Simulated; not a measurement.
# ZnS: response to strain

ZnS is deformed so: zz strain of -3 %. What stress and forces result, by LAPW, PAW and all-electron datasets made for the crystal?

Computed with an electronic-structure code (DFT PBE, scalar-relativistic, unless a step's input says otherwise).

### Step 1. The starting structure

Symmetry: F-43m, No. 216, cubic system. The conventional cell has a = 5.409 Å, b = 5.409 Å, c = 5.409 Å, α = 90.00°, β = 90.00°, γ = 90.00°. Zn (site symmetry -43m) has 4 S at 2.34 Å as nearest neighbours. Around S (site symmetry -43m) lie 4 Zn at 2.34 Å.

Structure file:

```
Zn S
1.0
     0.00000    2.70465    2.70465
     2.70465    0.00000    2.70465
     2.70465    2.70465    0.00000
Zn S
1 1
Direct
  0.00000 0.00000 0.00000
  0.75000 0.75000 0.75000
```

Atoms are numbered in the order of the input: Zn1, S2.

### Step 2. After the deformation

Space group F-43m before, I-4m2 after.

### Step 3. LAPW, all electrons

The input, input.yaml:

```yaml
crystal:
  lattice:
    - [0.0, 2.70465, 2.6235105]
    - [2.70465, 0.0, 2.6235105]
    - [2.70465, 2.70465, 0.0]
  atoms:
    - { symbol: Zn, position: [0.0, 0.0, 0.0] }
    - { symbol: S, position: [0.75, 0.75, 0.75] }
kpoints:
  mp_grid: { grid: [8, 8, 8] }
  band_path:
    path:
      - [0.0, 0.0, 0.0]
      - [0.0, 0.5, 0.5]
      - [0.25, 0.75, 0.5]
      - [0.0, 0.5, 0.0]
      - [0.0, 0.0, 0.0]
      - [0.5, 0.5, 0.0]
      - [0.3828515251, 0.6171484749, 0.0]
      - [-0.3828515251, 0.3828515251, 0.0]
      - [0.0, 0.0, 0.0]
    npoints: 5
scf:
  occupations: { method: fermi_dirac, width: 0.01 }
hamiltonian:
  xc: pbe
  pseudopotentials: { kind: all_electron, lapw: { basis_error: 0.00025 } }
output:
  forces: true
  stress: true
  eigenvalues: true
```

Started as:

```
dft run input.yaml --threads 1 --pin off --max-ram 3072MiB --backend cpu --events-out ev --progress --plain --runs-dir out
```

Standard output, cut to the lines that bear on the results:

```text
LAPW: plane waves up to 9.416 Å⁻¹, error target 2.5e-4 eV per atom; small_component_spin mean_spin; S in spheres of 1.038 Å, 14 of its electrons in bands, Dirac shells []; Zn in spheres of 1.281 Å, 20 of its electrons in bands, Dirac shells []
[...]
Pseudopotentials: kind: all_electron
Pseudopotential: Zn, LAPW, valence charge 20, Koelling and Harmon's equation, gaussian nucleus
Pseudopotential: S, LAPW, valence charge 14, Koelling and Harmon's equation, gaussian nucleus
Functional definition: PBE
[...]
Crystal: 2 atoms, lattice volume = 38.383 Å³
Basis set: ecut = 337.76483181385873 eV, 535 PW (Γ), exchange–correlation at level 2
Bands: 21, of which v1, the nominal top of the filled ones, is band 17 counted from 1 (16 counted from 0)
Symmetry: 8 space group operations
Space group: I-4m2 (ITA 119), of the structure as read, at distance tolerance 3.4e-5 Å
k-points: 59 of 512 (time reversal used)
[...]
SCF iter   1: F=—  HF=-59737.743469 eV  |F-HF|=—  |Δ(HF+E_count)|=         —  Δρ=4.12e-2  dr2=1.04e0  ethr=3.06e-3  ⟨swp⟩=2.0  Hψ=8448  notcnv=0
[...]
the basis was enlarged: its passes take 1.7 MiB over the memory plan, 1 of 1 planned eigensolver slots
[...]
SCF iter   7: F=-59737.311782 eV  HF=-59737.311782 eV  |F-HF|=8.43e-9  |Δ(HF+E_count)|=   3.03e-6  Δρ=4.72e-6  dr2=7.99e-9  ethr=4.47e-9  ⟨swp⟩=3.0  Hψ=3691  notcnv=0
[...]
NSCF: frozen V_eff on 41 k-points
SCF converged after 7 iterations
Free energy (F): -59737.311782 eV
[...]
E sigma→0 (E₀):  -59737.311782 eV
Fermi energy:    8.864131 eV
[...]
--- Forces (eV/Å), atoms counted from 1 ---
  atom   1  Zn    -0.00000000    -0.00000000     0.00000000
  atom   2  S      0.00000000     0.00000000    -0.00000000
[...]
--- Stress (GPa, compression-positive) ---
        3.441439      -0.000000      -0.000000
       -0.000000       3.441439      -0.000000
       -0.000000      -0.000000       4.564564
  P = ⅓ Tr σ = 3.8158 GPa (38.158 kbar)
--- Band table (eV; the first three rows and the last of 59) ---
  k-point 0: bands = ["-196.9901", "-141.7628", "-141.7628", "-141.7575", "-117.2117", "-71.3863", "-71.3776", "-71.3776", "-5.6180", "1.2649", "1.2649", "1.2823", "1.7964", "1.8075", "7.6805", "7.6805", "7.7831", "9.9451", "14.0707", "14.0707", "14.0774"]
[...]
```

Wall time 20 s (1 thread of Intel Xeon 6975P-C (Granite Rapids), shared host); peak memory 0.38 GiB.

In short: pressure 3.82 GPa; gap 2.16 eV, direct at Γ.

### Step 4. Frozen-core PAW

The input, input.yaml:

```yaml
crystal:
  lattice:
    - [0.0, 2.70465, 2.6235105]
    - [2.70465, 0.0, 2.6235105]
    - [2.70465, 2.70465, 0.0]
  atoms:
    - { symbol: Zn, position: [0.0, 0.0, 0.0] }
    - { symbol: S, position: [0.75, 0.75, 0.75] }
kpoints:
  mp_grid: { grid: [8, 8, 8] }
scf:
  occupations: { method: fermi_dirac, width: 0.01 }
hamiltonian:
  xc: pbe
  pseudopotentials: { kind: paw }
output:
  forces: true
  stress: true
  eigenvalues: true
  efg: { contact_densities: true }
```

Started as:

```
dft run input.yaml --threads 1 --pin off --max-ram 3072MiB --backend cpu --events-out ev --progress --plain --runs-dir out
```

Standard output, cut to the lines that bear on the results:

```text
[...]
Pseudopotentials: kind: paw
Pseudopotential: Zn, paw, valence charge 12, recommended cutoff 420 eV (normal)
Pseudopotential: S, paw, valence charge 6, recommended cutoff 420 eV (normal)
Functional definition: PBE
[...]
Crystal: 2 atoms, lattice volume = 38.383 Å³
Basis set: ecut = 420 eV, 741 PW (Γ), exchange–correlation on 54×54×54 points (8 copies of the dense FFT grid, shifted against one another)
Bands: 13, of which v1, the nominal top of the filled ones, is band 9 counted from 1 (8 counted from 0)
Symmetry: 8 space group operations
Space group: I-4m2 (ITA 119), of the structure as read, at distance tolerance 3.4e-5 Å
k-points: 59 of 512 (time reversal used)
[...]
SCF iter   1: F=—  HF=-4222.708901 eV  |F-HF|=—  |Δ(HF+E_count)|=         —  Δρ=5.79e-4  dr2=1.53e-4  ethr=1.77e-3  ⟨swp⟩=6.1  Hψ=4767  notcnv=0
[...]
Fermi energy:    7.297046 eV
[...]
--- Forces (eV/Å), atoms counted from 1 ---
  atom   1  Zn     0.00000000    -0.00000000     0.00000000
  atom   2  S     -0.00000000    -0.00000000    -0.00000000
[...]
--- Stress (GPa, compression-positive) ---
        3.433262       0.000000      -0.000000
       -0.000000       3.433262      -0.000000
       -0.000000      -0.000000       4.557198
  P = ⅓ Tr σ = 3.8079 GPa (38.079 kbar)
--- PAW observables at the nuclei: V_zz in 10²¹ V/m², potentials from the cell's mean, atoms counted from 1 ---
  atom   1  Zn V_zz =    +0.582804   η = 0.0000   by run symmetry: allowed
            electrostatic potential = -3941.929956 V   contact ρ = 166604.528579 e/Å³
  atom   2  S  V_zz =    -0.613161   η = 0.0000   by run symmetry: allowed
            electrostatic potential = -1633.410748 V   contact ρ = 19764.770864 e/Å³
--- Band table (eV; the first three rows and the last of 59) ---
  k-point 0: bands = ["-7.1870", "-0.3018", "-0.3018", "-0.2838", "0.2316", "0.2417", "6.1149", "6.1149", "6.2178", "8.3763", "12.5019", "12.5019", "12.5085"]
[...]
```

Run time: 3.6 s. Hardware: 1 thread of Intel Xeon 6975P-C (Granite Rapids), shared host; peak memory 0.39 GiB.

Result: pressure 3.81 GPa; gap on the k mesh 2.16 eV; Vzz Zn1 0.58 (η = 0.00), S2 -0.61 (η = 0.00) (10²¹ V/m²).

### Step 5. All-electron PAW on datasets made for the crystal

input.yaml, as its differences from that of step 4:

```diff
@@ -14,3 +14,3 @@
   xc: pbe
-  pseudopotentials: { kind: paw }
+  pseudopotentials: { kind: all_electron, datasets: crystal }
 output:
```

Started as:

```
dft run input.yaml --threads 1 --pin off --max-ram 3072MiB --backend cpu --events-out ev --progress --plain --runs-dir out
```

Standard output, cut to the lines that bear on the results:

```text
[...]
Pseudopotentials: kind: all_electron
Pseudopotential: Zn, paw, valence charge 20, recommended cutoff 300 eV (normal), Koelling and Harmon's equation, gaussian nucleus
Pseudopotential: S, paw, valence charge 6, recommended cutoff 300 eV (normal), Koelling and Harmon's equation, gaussian nucleus
Functional definition: PBE
[...]
Crystal: 2 atoms, lattice volume = 38.383 Å³
Basis set: ecut = 300 eV, 459 PW (Γ), exchange–correlation on 48×48×48 points (8 copies of the dense FFT grid, shifted against one another)
Bands: 13, of which v1, the nominal top of the filled ones, is band 9 counted from 1 (8 counted from 0)
Symmetry: 8 space group operations
Space group: I-4m2 (ITA 119), of the structure as read, at distance tolerance 3.4e-5 Å
k-points: 59 of 512 (time reversal used)
[...]
--- Forces (eV/Å), atoms counted from 1 ---
  atom   1  Zn     0.00000000    -0.00000000     0.00000000
  atom   2  S     -0.00000000    -0.00000000     0.00000000
[...]
--- Stress (GPa, compression-positive) ---
        3.440075       0.000000      -0.000000
        0.000000       3.440075      -0.000000
       -0.000000      -0.000000       4.563285
  P = ⅓ Tr σ = 3.8145 GPa (38.145 kbar)
  It holds what live shells' own plane waves past their cutoff add
--- PAW observables at the nuclei: V_zz in 10²¹ V/m², potentials from the cell's mean, atoms counted from 1 ---
  atom   1  Zn V_zz =    +0.587234   η = 0.0000   by run symmetry: allowed
            electrostatic potential = -3941.852924 V   contact ρ = 166675.876664 e/Å³
  atom   2  S  V_zz =    -0.613340   η = 0.0000   by run symmetry: allowed
            electrostatic potential = -1633.267910 V   contact ρ = 19782.863394 e/Å³
--- Band table (eV; the first three rows and the last of 59) ---
  k-point 0: bands = ["-5.6180", "1.2649", "1.2649", "1.2823", "1.7964", "1.8074", "7.6805", "7.6805", "7.7832", "9.9452", "14.0708"]
[...]
```

Run time: 8.8 s. Hardware: 1 thread of Intel Xeon 6975P-C (Granite Rapids), shared host; peak memory 0.53 GiB.

This run gives: pressure 3.81 GPa; gap on the k mesh 2.16 eV; Vzz Zn1 0.59 (η = 0.00), S2 -0.61 (η = 0.00) (10²¹ V/m²).

### Step 6. Side by side

Stress (GPa, compression positive):

| method | xx | yy | zz | yz | xz | xy |
| --- | --- | --- | --- | --- | --- | --- |
| LAPW | 3.44 | 3.44 | 4.56 | 0.00 | 0.00 | 0.00 |
| PAW | 3.43 | 3.43 | 4.56 | 0.00 | 0.00 | 0.00 |
| crystal datasets | 3.44 | 3.44 | 4.56 | 0.00 | 0.00 | 0.00 |

| method | pressure (GPa) | gap on the k mesh (eV) | Vzz Zn1 (10²¹ V/m²) | Vzz S2 (10²¹ V/m²) | SCF cycles, all passes |
| --- | --- | --- | --- | --- | --- |
| LAPW | 3.82 | 2.16 | – | – | 7 |
| PAW | 3.81 | 2.16 | 0.58 | -0.61 | 6 |
| crystal datasets | 3.81 | 2.16 | 0.59 | -0.61 | 8 |

### Step 7. What came out

| quantity | value |
| --- | --- |
| pressure | LAPW 3.82, PAW 3.81, crystal datasets 3.81 GPa |
| largest shear or deviatoric stress (LAPW) | 0.75 GPa |

What this shows: The largest part of the stress beyond the pressure is 0.75 GPa in size, in the zz component; the atoms are carried along and not relaxed. No run of the undeformed cell stands beside it, so the pressure holds what the given cell had before the change. PAW: stress within 0.01 GPa of LAPW. Crystal datasets: stress within 0.01 GPa of LAPW.
